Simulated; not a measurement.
# ZnAg: response properties

Aim: for ZnAg, relax the cell, relax to small forces and stress, compute the phonons at Γ and, if it has a gap, its response to an electric field and get the elastic tensor.

Method: DFT LDA, scalar-relativistic, plane waves, PAW.

## (1) The structure to begin with

Symmetry: Pm-3m, No. 221, cubic system. Conventional cell: a = 3.156 Å, b = 3.156 Å, c = 3.156 Å, α = 90.00°, β = 90.00°, γ = 90.00°. Around Zn (site symmetry m-3m) lie 8 Ag at 2.73 Å. Ag (site symmetry m-3m) is surrounded by 8 Zn at 2.73 Å.

As a file:

```cif
data_structure
_symmetry_space_group_name_H-M 'P 1'
_symmetry_Int_Tables_number 1
_cell_length_a 3.1560
_cell_length_b 3.1560
_cell_length_c 3.1560
_cell_angle_alpha 90.000
_cell_angle_beta 90.000
_cell_angle_gamma 90.000
_cell_volume 31.43
loop_
_atom_site_label
_atom_site_type_symbol
_atom_site_fract_x
_atom_site_fract_y
_atom_site_fract_z
_atom_site_occupancy
Zn1 Zn 0.50000 0.50000 0.50000 1
Ag1 Ag 0.00000 0.00000 0.00000 1
```

The structure comes from the Crystallography Open Database.

## (2) A first look at the start

Input file input.yaml:

```yaml
crystal:
  lattice:
    - [3.156, 0.0, 0.0]
    - [0.0, 3.156, 0.0]
    - [0.0, 0.0, 3.156]
  atoms:
    - { symbol: Zn, position: [0.5, 0.5, 0.5] }
    - { symbol: Ag, position: [0.0, 0.0, 0.0] }
basis:
  ecutwfc: 420
kpoints:
  mp_grid: { grid: [6, 6, 6] }
hamiltonian:
  xc: lda
scf:
  occupations: { method: gaussian, width: 0.1 }
output:
  forces: true
  stress: true
  eigenvalues: true
```

The run is started by

```
$ dft run input.yaml --threads 1 --pin off --max-ram 2560MiB --backend cpu --events-out ev --progress --plain --runs-dir out
```

Output, shortened:

```text
[...]
SCF converged after 7 iterations
Free energy (F): -10704.415518 eV
[...]
E sigma→0 (E₀):  -10704.412598 eV
Entropy (-TS):   -0.005840 eV (-2.920 meV/atom)
Fermi energy:    14.650676 eV
[...]
--- Forces (eV/Å), atoms counted from 1 ---
  atom   1  Zn     0.00000000    -0.00000000    -0.00000000
  atom   2  Ag     0.00000000    -0.00000000    -0.00000000
[...]
--- Stress (GPa, compression-positive) ---
       -7.608715       0.000000       0.000000
        0.000000      -7.608715       0.000000
        0.000000       0.000000      -7.608715
  P = ⅓ Tr σ = -7.6087 GPa (-76.087 kbar)
--- Band table (eV; the first three rows and the last of 20) ---
  k-point 0: bands = ["-77.8089", "-41.3298", "-41.3298", "-41.3298", "5.1377", "6.7058", "6.7058", "7.2852", "7.2852", "7.2852", "9.1951", "9.1951", "10.3479", "10.3479", "10.3479", "19.8957", "19.8957", "19.8957", "24.7110", "25.7962"]
[...]
```

It took 1.2 s on 1 thread of Intel Xeon Platinum 8259CL at 2.50GHz (Skylake/Cascade Lake), shared host; peak memory 0.31 GiB.

The probe gives pressure -7.6 GPa, largest force 0.00 eV/Å, gap on this mesh none (metal). The gap decides the next run's mesh: 14×14×14 points.

## (3) Relaxing cell and atoms

Edit input.yaml of step 2 so:

```diff
@@ -11,3 +11,3 @@
 kpoints:
-  mp_grid: { grid: [6, 6, 6] }
+  mp_grid: { grid: [14, 14, 14] }
 hamiltonian:
@@ -20 +20,6 @@
   eigenvalues: true
+relax:
+  adjacent_minimum: "off"
+  f_tol: 0.005
+  max_steps: 80
+  cell: { stress_tol: 0.05 }
```

The run is started by

```
$ dft run input.yaml --threads 1 --pin off --max-ram 2560MiB --backend cpu --events-out ev --progress --plain --runs-dir out
```

Output:

```text
Warning: RAYON_NUM_THREADS=1 ignored (pool sized by the plan → 1); use --threads N
Engine: dft, x86_64-unknown-linux-gnu
Pseudopotentials: kind: paw
Pseudopotential: Zn, paw, valence charge 12, recommended cutoff 420 eV (normal), Zn.paw
Pseudopotential: Ag, paw, valence charge 19, recommended cutoff 420 eV (normal), Ag.paw
Functional definition: SPW92
  exchange = slater_x
  correlation = pw_c
Crystal: 2 atoms, lattice volume = 31.435 Å³
Basis set: ecut = 420 eV, 619 PW (Γ)
Bands: 20, of which v1, the nominal top of the filled ones, is band 16 counted from 1 (15 counted from 0)
Symmetry: 48 space group operations
Space group: Pm-3m (ITA 221), of the structure as read, at distance tolerance 3.2e-5 Å
k-points: 120 of 2744
Non-local potential: Zn, projectors of the file, l = 0: 2, l = 1: 2, l = 2: 3, l = 3: 1
Non-local potential: Ag, projectors of the file, l = 0: 3, l = 1: 2, l = 2: 2, l = 3: 1
PAW form: soft (Blöchl's): semilocal exchange-correlation on the pseudo side does not see the compensation charge
PAW frozen core: Zn, regenerated for the run's functional, and the local potential with it (the file was generated under x = pbe(κ = 0.804, μ = 0.2195149727645171), c = pbe(β = 0.06672455060314922))
PAW frozen core: Ag, regenerated for the run's functional, and the local potential with it (the file was generated under x = pbe(κ = 0.804, μ = 0.2195149727645171), c = pbe(β = 0.06672455060314922))
PAW one-centre angular grid: Zn, 590 points (default); XC on 64 Gauss nodes
PAW one-centre angular grid: Ag, 590 points (default); XC on 64 Gauss nodes
Initial density: superposition of atomic densities (neutral atoms: chi_scale 0, normalization atom), corrected by the library's trained network
Initial wavefunctions: pseudopotential atomic-orbital guess
Functional: x = slater, c = lda
SCF iter   1: F=—  HF=-10704.492622 eV  |F-HF|=—  |Δ(HF+E_count)|=         —  Δρ=1.10e-2  dr2=3.04e-2  ethr=1.77e-3  ⟨swp⟩=5.2  Hψ=10072  notcnv=0
preconditioner: auto → none  [metal: Δε(μ)=0.035 eV  Ē_g=12.682 eV  σ=0.100 eV  W_gap=0.19  n_scr=6 (ndim 8)  ℏωp=31.8 eV  f_vac=0.000  D(μ)=0.41/eV (n_scr^D=0)  sad-step TF]
SCF iter   2: F=—  HF=-10704.485492 eV  |F-HF|=—  |Δ(HF+E_count)|=   7.13e-3  Δρ=3.34e-3  dr2=1.94e-3  ethr=9.80e-5  ⟨swp⟩=2.6  Hψ=4793  notcnv=0  defer=8
SCF iter   3: F=—  HF=-10704.485156 eV  |F-HF|=—  |Δ(HF+E_count)|=   3.36e-4  Δρ=2.18e-3  dr2=6.29e-4  ethr=6.26e-6  ⟨swp⟩=2.0  Hψ=3629  notcnv=0  defer=8
SCF iter   4: F=—  HF=-10704.485067 eV  |F-HF|=—  |Δ(HF+E_count)|=   8.90e-5  Δρ=7.72e-4  dr2=1.35e-4  ethr=2.03e-6  ⟨swp⟩=2.0  Hψ=3703  notcnv=0  defer=9
SCF iter   5: F=—  HF=-10704.485020 eV  |F-HF|=—  |Δ(HF+E_count)|=   4.67e-5  Δρ=1.71e-4  dr2=4.35e-6  ethr=4.37e-7  ⟨swp⟩=2.1  Hψ=3573  notcnv=0  defer=9
SCF iter   6: F=—  HF=-10704.485014 eV  |F-HF|=—  |Δ(HF+E_count)|=   5.76e-6  Δρ=1.98e-5  dr2=5.56e-8  ethr=3.23e-10  ⟨swp⟩=4.7  Hψ=11084  notcnv=0
SCF iter   7: F=-10704.485014 eV  HF=-10704.485014 eV  |F-HF|=4.18e-10  |Δ(HF+E_count)|=   1.98e-8  Δρ=1.74e-6  dr2=5.00e-10  ethr=1.79e-10  ⟨swp⟩=2.4  Hψ=7870  notcnv=0
SCF 1 converged in 7 iterations: F = -10704.485014 eV  dr2 = 5.00e-10
relax step   1: F+E_penalty+E_count = -10704.48501415 eV  Δ(F+E_penalty+E_count) = +0.000e0 eV  max|allowed force component| = 4.207e-30 eV/Å  Δτ_max = 0.0000 Å  P = -8.300 GPa  Ω = 31.435 Å³  (7 SCF iters, dr2 threshold 1.00e-7 eV, accepted)
Crystal: 2 atoms, lattice volume = 28.409 Å³
Basis set: ecut = 420 eV, 515 PW (Γ)
Initial density: handed on by an earlier stage of this run
Initial wavefunctions: those handed on with the density
iter 1 solved again at ethr=1.95e-4 eV; its pass at ethr=3.10e-3 eV (dr2=6.04e-2 eV) is discarded
SCF iter   1: F=—  HF=-10704.561957 eV  |F-HF|=—  |Δ(HF+E_count)|=         —  Δρ=1.29e-2  dr2=6.09e-2  ethr=1.95e-4  ⟨swp⟩=1.0  Hψ=12998  notcnv=0
preconditioner: auto → none  [insulator: Δε(μ)=0.169 eV  Ē_g=13.488 eV  σ=0.100 eV  W_gap=0.58  n_scr=6 (ndim 8)  ℏωp=33.4 eV  f_vac=0.000  D(μ)=0.27/eV (n_scr^D=0)  ε∞_Penn≈7.1]
SCF iter   2: F=—  HF=-10704.551478 eV  |F-HF|=—  |Δ(HF+E_count)|=   1.05e-2  Δρ=1.08e-2  dr2=2.55e-2  ethr=1.95e-4  ⟨swp⟩=2.3  Hψ=4475  notcnv=0
SCF iter   3: F=—  HF=-10704.544422 eV  |F-HF|=—  |Δ(HF+E_count)|=   7.06e-3  Δρ=1.98e-3  dr2=5.85e-4  ethr=8.24e-5  ⟨swp⟩=2.1  Hψ=4382  notcnv=0  defer=39
SCF iter   4: F=—  HF=-10704.544181 eV  |F-HF|=—  |Δ(HF+E_count)|=   2.40e-4  Δρ=1.11e-3  dr2=2.02e-4  ethr=1.89e-6  ⟨swp⟩=2.0  Hψ=4135  notcnv=0  defer=39
SCF iter   5: F=—  HF=-10704.544101 eV  |F-HF|=—  |Δ(HF+E_count)|=   7.99e-5  Δρ=1.22e-4  dr2=1.53e-6  ethr=6.51e-7  ⟨swp⟩=2.1  Hψ=3270  notcnv=0  defer=39
SCF iter   6: F=—  HF=-10704.544098 eV  |F-HF|=—  |Δ(HF+E_count)|=   3.42e-6  Δρ=3.00e-5  dr2=2.37e-7  ethr=6.45e-10  ⟨swp⟩=6.5  Hψ=11055  notcnv=0
SCF iter   7: F=-10704.544098 eV  HF=-10704.544098 eV  |F-HF|=2.58e-10  |Δ(HF+E_count)|=   2.38e-8  Δρ=1.78e-6  dr2=3.41e-10  ethr=6.45e-10  ⟨swp⟩=4.3  Hψ=8448  notcnv=0
SCF 2 converged in 7 iterations: F = -10704.544098 eV  dr2 = 3.41e-10
relax step   2: F+E_penalty+E_count = -10704.54409791 eV  Δ(F+E_penalty+E_count) = -5.908e-2 eV  max|allowed force component| = 2.728e-30 eV/Å  Δτ_max = 0.0000 Å  P = +3.426 GPa  Ω = 28.409 Å³  energy of the carried Pulay correction = +7.258e-4 eV  (7 SCF iters, dr2 threshold 2.00e-7 eV, accepted)
Crystal: 2 atoms, lattice volume = 29.231 Å³
Basis set: ecut = 420 eV, 587 PW (Γ)
iter 1 solved again at ethr=1.55e-5 eV; its pass at ethr=3.10e-3 eV (dr2=4.82e-3 eV) is discarded
SCF iter   1: F=—  HF=-10704.552453 eV  |F-HF|=—  |Δ(HF+E_count)|=         —  Δρ=3.66e-3  dr2=5.14e-3  ethr=1.55e-5  ⟨swp⟩=1.4  Hψ=12704  notcnv=0
preconditioner: auto → none  [insulator: Δε(μ)=0.116 eV  Ē_g=13.349 eV  σ=0.100 eV  W_gap=0.53  n_scr=6 (ndim 8)  ℏωp=32.9 eV  f_vac=0.000  D(μ)=0.30/eV (n_scr^D=0)  ε∞_Penn≈7.1]
SCF iter   2: F=—  HF=-10704.551529 eV  |F-HF|=—  |Δ(HF+E_count)|=   9.24e-4  Δρ=3.08e-3  dr2=2.13e-3  ethr=1.55e-5  ⟨swp⟩=2.3  Hψ=3953  notcnv=0
SCF iter   3: F=—  HF=-10704.550969 eV  |F-HF|=—  |Δ(HF+E_count)|=   5.60e-4  Δρ=5.87e-4  dr2=5.90e-5  ethr=6.88e-6  ⟨swp⟩=2.0  Hψ=3138  notcnv=0
SCF iter   4: F=—  HF=-10704.550917 eV  |F-HF|=—  |Δ(HF+E_count)|=   5.15e-5  Δρ=3.25e-4  dr2=1.82e-5  ethr=1.90e-7  ⟨swp⟩=2.0  Hψ=4197  notcnv=0
SCF iter   5: F=-10704.550910 eV  HF=-10704.550910 eV  |F-HF|=9.96e-8  |Δ(HF+E_count)|=   7.32e-6  Δρ=3.89e-5  dr2=1.67e-7  ethr=6.45e-10  ⟨swp⟩=4.8  Hψ=12182  notcnv=0
SCF 3 converged in 5 iterations: F = -10704.550910 eV  dr2 = 1.67e-7
relax step   3: F+E_penalty+E_count = -10704.55091016 eV  Δ(F+E_penalty+E_count) = -6.812e-3 eV  max|allowed force component| = 3.155e-30 eV/Å  Δτ_max = 0.0000 Å  P = -0.571 GPa  Ω = 29.231 Å³  energy of the carried Pulay correction = +5.215e-4 eV  (5 SCF iters, dr2 threshold 2.00e-7 eV, accepted)
Crystal: 2 atoms, lattice volume = 29.106 Å³
iter 1 solved again at ethr=3.20e-7 eV; its pass at ethr=3.10e-3 eV (dr2=9.93e-5 eV) is discarded
SCF iter   1: F=—  HF=-10704.551202 eV  |F-HF|=—  |Δ(HF+E_count)|=         —  Δρ=5.57e-4  dr2=1.17e-4  ethr=3.20e-7  ⟨swp⟩=2.0  Hψ=12315  notcnv=0
preconditioner: auto → none  [insulator: Δε(μ)=0.125 eV  Ē_g=13.357 eV  σ=0.100 eV  W_gap=0.54  n_scr=6 (ndim 8)  ℏωp=33.0 eV  f_vac=0.000  D(μ)=0.29/eV (n_scr^D=0)  ε∞_Penn≈7.1]
SCF iter   2: F=—  HF=-10704.551182 eV  |F-HF|=—  |Δ(HF+E_count)|=   2.07e-5  Δρ=4.62e-4  dr2=4.82e-5  ethr=3.20e-7  ⟨swp⟩=2.0  Hψ=4067  notcnv=0
SCF iter   3: F=—  HF=-10704.551168 eV  |F-HF|=—  |Δ(HF+E_count)|=   1.32e-5  Δρ=8.06e-5  dr2=1.20e-6  ethr=1.55e-7  ⟨swp⟩=2.0  Hψ=3127  notcnv=0
SCF iter   4: F=—  HF=-10704.551168 eV  |F-HF|=—  |Δ(HF+E_count)|=   5.32e-7  Δρ=5.06e-5  dr2=4.25e-7  ethr=6.45e-10  ⟨swp⟩=5.3  Hψ=10836  notcnv=0
SCF iter   5: F=-10704.551168 eV  HF=-10704.551168 eV  |F-HF|=7.09e-10  |Δ(HF+E_count)|=   1.68e-7  Δρ=3.37e-6  dr2=2.12e-9  ethr=6.45e-10  ⟨swp⟩=5.0  Hψ=10037  notcnv=0
SCF 4 converged in 5 iterations: F = -10704.551168 eV  dr2 = 2.12e-9
relax step   4: F+E_penalty+E_count = -10704.55116757 eV  Δ(F+E_penalty+E_count) = -2.574e-4 eV  max|allowed force component| = 1.144e-29 eV/Å  Δτ_max = 0.0000 Å  P = -0.009 GPa  Ω = 29.106 Å³  energy of the carried Pulay correction = +5.521e-4 eV  (5 SCF iters, dr2 threshold 2.00e-7 eV, accepted)
Initial wavefunctions: pseudopotential atomic-orbital guess (no wavefunctions were taken with the density)
iter 1 solved again at ethr=2.97e-8 eV; its pass at ethr=3.10e-3 eV (dr2=9.22e-6 eV) is discarded
SCF iter   1: F=—  HF=-10704.550557 eV  |F-HF|=—  |Δ(HF+E_count)|=         —  Δρ=1.13e-4  dr2=7.97e-7  ethr=2.97e-8  ⟨swp⟩=3.1  Hψ=16842  notcnv=0
preconditioner: auto → none  [insulator: Δε(μ)=0.125 eV  Ē_g=13.361 eV  σ=0.100 eV  W_gap=0.54  n_scr=6 (ndim 8)  ℏωp=33.0 eV  f_vac=0.000  D(μ)=0.29/eV (n_scr^D=0)  ε∞_Penn≈7.1]
SCF iter   2: F=—  HF=-10704.550556 eV  |F-HF|=—  |Δ(HF+E_count)|=   2.82e-7  Δρ=8.99e-5  dr2=9.89e-7  ethr=2.57e-9  ⟨swp⟩=2.0  Hψ=4249  notcnv=0
SCF iter   3: F=—  HF=-10704.550556 eV  |F-HF|=—  |Δ(HF+E_count)|=   4.39e-8  Δρ=2.49e-5  dr2=7.10e-8  ethr=2.57e-9  ⟨swp⟩=2.0  Hψ=3406  notcnv=0
SCF iter   4: F=—  HF=-10704.550556 eV  |F-HF|=—  |Δ(HF+E_count)|=   7.73e-8  Δρ=9.60e-6  dr2=2.30e-8  ethr=2.29e-10  ⟨swp⟩=2.0  Hψ=3749  notcnv=0
SCF iter   5: F=—  HF=-10704.550556 eV  |F-HF|=—  |Δ(HF+E_count)|=   6.27e-9  Δρ=2.56e-6  dr2=4.66e-10  ethr=7.41e-11  ⟨swp⟩=2.9  Hψ=4169  notcnv=0
SCF iter   6: F=-10704.550556 eV  HF=-10704.550556 eV  |F-HF|=0.00e0  |Δ(HF+E_count)|=  2.36e-10  Δρ=1.41e-7  dr2=1.61e-12  ethr=1.00e-12  ⟨swp⟩=4.3  Hψ=10842  notcnv=0
SCF 5 converged in 6 iterations: F = -10704.550556 eV  dr2 = 1.61e-12
relax step   5: F+E_penalty+E_count = -10704.55055622 eV  Δ(F+E_penalty+E_count) = +6.114e-4 eV  max|allowed force component| = 6.179e-30 eV/Å  Δτ_max = 0.0000 Å  P = -0.003 GPa  Ω = 29.106 Å³  stress off target by 2.69e-3 GPa  SCF on the basis re-selected at this cell (its energy is not comparable with the rows above)  (6 SCF iters)
basis re-selected at this cell: Δ(F+E_penalty+E_count) = +6.114e-4 eV, ΔP = +0.007 GPa vs the last step (what re-selecting the basis moved, of the pressure what is left beyond the Pulay correction that the steps carried, after the strain that the cell walked since its last selection, with what the two solves' SCF thresholds leave and, on support functions, any second-order correction that the steps lacked; it is no measure of the basis error at this ecutwfc). This SCF's stress stands 2.69e-3 GPa from its target on what of the cell is left free (relax.cell.stress_tol is 5.00e-2 GPa) and its largest allowed force component is 6.18e-30 eV/Å (relax.f_tol is 5.00e-3 eV/Å): within both
SCF converged after 6 iterations
Free energy (F): -10704.550556 eV
Harris-Foulkes:  -10704.550556 eV  (|F-HF|=0.00e0)
Internal energy: -10704.549103 eV  (E = F + TS)
E sigma→0 (E₀):  -10704.549829 eV
Entropy (-TS):   -0.001453 eV (-0.727 meV/atom)
Fermi energy:    16.265786 eV
--- Per-component energies (eV) ---
  E_band       = -162.296843
  E_kinetic    = 660.720762
  E_local      = -3600.117576  (includes V_loc(G=0)·N_el)
  E_nonlocal   = 699.780608
  E_hartree    = 1587.213044
  E_xc         = -321.226789
  E_vxc        = -290.735946  (∫ρ·V_xc dr)
  E_paw        = -5523.598174  (= ΣΔE_a)
  E_vpaw       = -806.370606  (= ΣTr[D̂ρ^β])
  E_aug_tail   = -0.000147  (compensation charges beyond the density's cutoff)
  E_ewald      = -4209.602779
  E_core_change = 2.281949  (= ΣΔE_core)
  E_smearing   = -0.001453  (= −TS)
  E_closure    = 0.000000  (closes the sum)
  Σ components = -10704.550556   (vs F -10704.550556, Δ=0.00e0)
--- Forces (eV/Å), atoms counted from 1 ---
  atom   1  Zn     0.00000000    -0.00000000    -0.00000000
  atom   2  Ag     0.00000000    -0.00000000    -0.00000000
  max |Σ_I F_I| component: 1.29e-29 eV/Å
--- Stress (GPa, compression-positive) ---
       -0.002690      -0.000000      -0.000000
       -0.000000      -0.002690      -0.000000
       -0.000000      -0.000000      -0.002690
  P = ⅓ Tr σ = -0.0027 GPa (-0.027 kbar)
--- Band table (eV; the first three rows and the last of 120) ---
  k-point 0: bands = ["-76.4656", "-39.9849", "-39.9849", "-39.9849", "6.0870", "7.9276", "7.9276", "8.6605", "8.6605", "8.6605", "10.5177", "10.5177", "11.7871", "11.7871", "11.7871", "21.6428", "21.6428", "21.6428", "27.3664", "27.8811"]
  k-point 1: bands = ["-76.4654", "-39.9870", "-39.9847", "-39.9847", "6.1767", "7.9476", "7.9551", "8.6593", "8.6593", "8.6688", "10.5018", "10.5383", "11.7332", "11.7332", "11.7786", "20.9436", "21.7996", "21.7996", "27.5444", "27.8630"]
  k-point 2: bands = ["-76.4651", "-39.9928", "-39.9843", "-39.9843", "6.4417", "8.0052", "8.0331", "8.6561", "8.6561", "8.6923", "10.4559", "10.5972", "11.5865", "11.5865", "11.7546", "19.4701", "22.2549", "22.2549", "27.6291", "27.8090"]
  k-point 119: bands = ["-76.4589", "-40.0193", "-40.0193", "-40.0193", "8.3555", "8.3555", "8.3555", "9.0384", "9.0384", "9.5762", "9.5762", "9.5762", "12.2187", "12.2187", "18.0290", "20.4435", "20.4435", "20.4435", "21.2647", "21.2647"]
--- Relaxed structure (4 steps of the walk, 4 accepted, 1 SCFs on fresh bases) ---
  F+E_penalty+E_count = -10704.55055622 eV   max|allowed force component| = 6.179e-30 eV/Å   (the final SCF, on the basis selected at the relaxed cell)
  cell:  # Å, volume = 29.1063 Å³
    - [3.0760648179149586, 4.895071941984224e-34, -6.4197664812907865e-34]
    - [4.895071941984224e-34, 3.0760648179149586, 0.0]
    - [-7.703719777548943e-34, 0.0, 3.0760648179149586]
  atoms:
    - { symbol: Zn, position: [0.49999999999999994, 0.49999999999999994, 0.49999999999999994] }
    - { symbol: Ag, position: [5.671772695094922e-38, 6.356707938562144e-37, -2.890696095410232e-49] }
```

Wall time 23 s (1 thread of Intel Xeon Platinum 8259CL at 2.50GHz (Skylake/Cascade Lake), shared host); peak memory 0.43 GiB.

The steps of the relaxation:

| step | energy from step 1 (eV/cell) | largest force component (eV/Å) | pressure (GPa) | volume (Å³) |
| --- | --- | --- | --- | --- |
| 1 | 0.0000 | 0.0000 | -8.30 | 31.43 |
| 2 | -0.0591 | 0.0000 | 3.43 | 28.41 |
| 3 | -0.0659 | 0.0000 | -0.57 | 29.23 |
| 4 | -0.0662 | 0.0000 | -0.01 | 29.11 |
| 5 | -0.0655 | 0.0000 | 0.00 | 29.11 |

Step 1 is the start. Step 5 repeats the geometry before it on a plane-wave basis chosen anew for that cell, so its energy need not be comparable with the rows above.

|  | before | after | change |
| --- | --- | --- | --- |
| a (Å) | 3.156 | 3.076 | -2.5 % |
| b (Å) | 3.156 | 3.076 | -2.5 % |
| c (Å) | 3.156 | 3.076 | -2.5 % |
| volume (Å³/atom) | 15.72 | 14.55 | -7.4 % |
| shortest distance (Å) | 2.733 | 2.664 | -2.5 % |
| space group (0.01 Å) | Pm-3m | Pm-3m | same |

The run keeps the 48 symmetry operations of the start, so it could not have lowered the symmetry.

## (4) Tight relaxation for the response runs, with the smearing for a metal

Response functions are second derivatives at a minimum, so forces and stress are first brought close to zero on the mesh and occupations that the response runs use.

Input file input.yaml:

```yaml
crystal:
  lattice:
    - [3.0760648179, 0.0, 0.0]
    - [0.0, 3.0760648179, 0.0]
    - [0.0, 0.0, 3.0760648179]
  atoms:
    - { symbol: Zn, position: [0.5, 0.5, 0.5] }
    - { symbol: Ag, position: [0.0, 0.0, 0.0] }
basis:
  ecutwfc: 420
kpoints:
  mp_grid: { grid: [14, 14, 14] }
hamiltonian:
  xc: lda
scf:
  occupations: { method: fermi_dirac, width: 0.15 }
output:
  forces: true
  stress: true
  eigenvalues: true
relax:
  adjacent_minimum: "off"
  f_tol: 0.001
  max_steps: 60
  cell: { stress_tol: 0.01 }
```

The run is started by

```
$ dft run input.yaml --threads 1 --pin off --max-ram 2560MiB --backend cpu --events-out ev --progress --plain --runs-dir out
```

Output, shortened:

```text
Warning: RAYON_NUM_THREADS=1 ignored (pool sized by the plan → 1); use --threads N
[...]
[... 4 set-up lines as earlier in the session ...]
[...]
Crystal: 2 atoms, lattice volume = 29.106 Å³
Basis set: ecut = 420 eV, 587 PW (Γ)
Bands: 20, of which v1, the nominal top of the filled ones, is band 16 counted from 1 (15 counted from 0)
[... 1 set-up line as earlier in the session ...]
Space group: Pm-3m (ITA 221), of the structure as read, at distance tolerance 3.1e-5 Å
k-points: 120 of 2744
[...]
SCF iter   1: F=—  HF=-10704.572969 eV  |F-HF|=—  |Δ(HF+E_count)|=         —  Δρ=1.13e-2  dr2=3.03e-2  ethr=1.77e-3  ⟨swp⟩=5.0  Hψ=9959  notcnv=0
[...]
       -0.000000      -0.000000      -0.000073
  P = ⅓ Tr σ = -0.0001 GPa (-0.001 kbar)
--- Band table (eV; the first three rows and the last of 120) ---
  k-point 0: bands = ["-76.4828", "-40.0021", "-40.0021", "-40.0021", "6.0754", "7.9140", "7.9140", "8.6455", "8.6455", "8.6455", "10.5011", "10.5011", "11.7690", "11.7690", "11.7690", "21.6215", "21.6215", "21.6215", "27.3339", "27.8556"]
[...]
--- Relaxed structure (3 steps of the walk, 3 accepted, 1 SCFs on fresh bases) ---
  F+E_penalty+E_count = -10704.56504368 eV   max|allowed force component| = 7.494e-30 eV/Å   (the final SCF, on the basis selected at the relaxed cell)
  cell:  # Å, volume = 29.1329 Å³
    - [3.0770027247302765, -4.020190679812223e-36, 8.024708101613482e-36]
    - [-4.020190679812223e-36, 3.0770027247302765, 1.2538606408771066e-37]
    - [8.024708101613482e-36, 1.2538606408771066e-37, 3.0770027247302765]
  atoms:
    - { symbol: Zn, position: [0.49999999999999994, 0.49999999999999994, 0.49999999999999994] }
    - { symbol: Ag, position: [1.182093380280305e-36, 2.038092034990588e-38, 4.0761840699515177e-38] }
```

It took 17 s on 1 thread of Intel Xeon Platinum 8259CL at 2.50GHz (Skylake/Cascade Lake), shared host; peak memory 0.43 GiB.

The steps of the relaxation:

| step | E - E(step 1) (eV/cell) | largest force component (eV/Å) | pressure (GPa) | volume (Å³) |
| --- | --- | --- | --- | --- |
| 1 | 0.0000 | 0.0000 | 0.12 | 29.11 |
| 2 | 0.0000 | 0.0000 | -0.01 | 29.14 |
| 3 | 0.0000 | 0.0000 | 0.00 | 29.13 |
| 4 | 0.0000 | 0.0000 | 0.00 | 29.13 |

Step 1 is the start. Step 4 repeats the geometry before it on a plane-wave basis chosen anew for that cell, so its energy need not be comparable with the rows above.

|  | before | after | change |
| --- | --- | --- | --- |
| a (Å) | 3.076 | 3.077 | 0.0 % |
| b (Å) | 3.076 | 3.077 | 0.0 % |
| c (Å) | 3.076 | 3.077 | 0.0 % |
| volume (Å³/atom) | 14.55 | 14.57 | +0.1 % |
| shortest distance (Å) | 2.664 | 2.665 | 0.0 % |
| space group (0.01 Å) | Pm-3m | Pm-3m | same |

The run keeps the 48 symmetry operations of the start, so it could not have lowered the symmetry.

(Continued in part 2 of 2.)
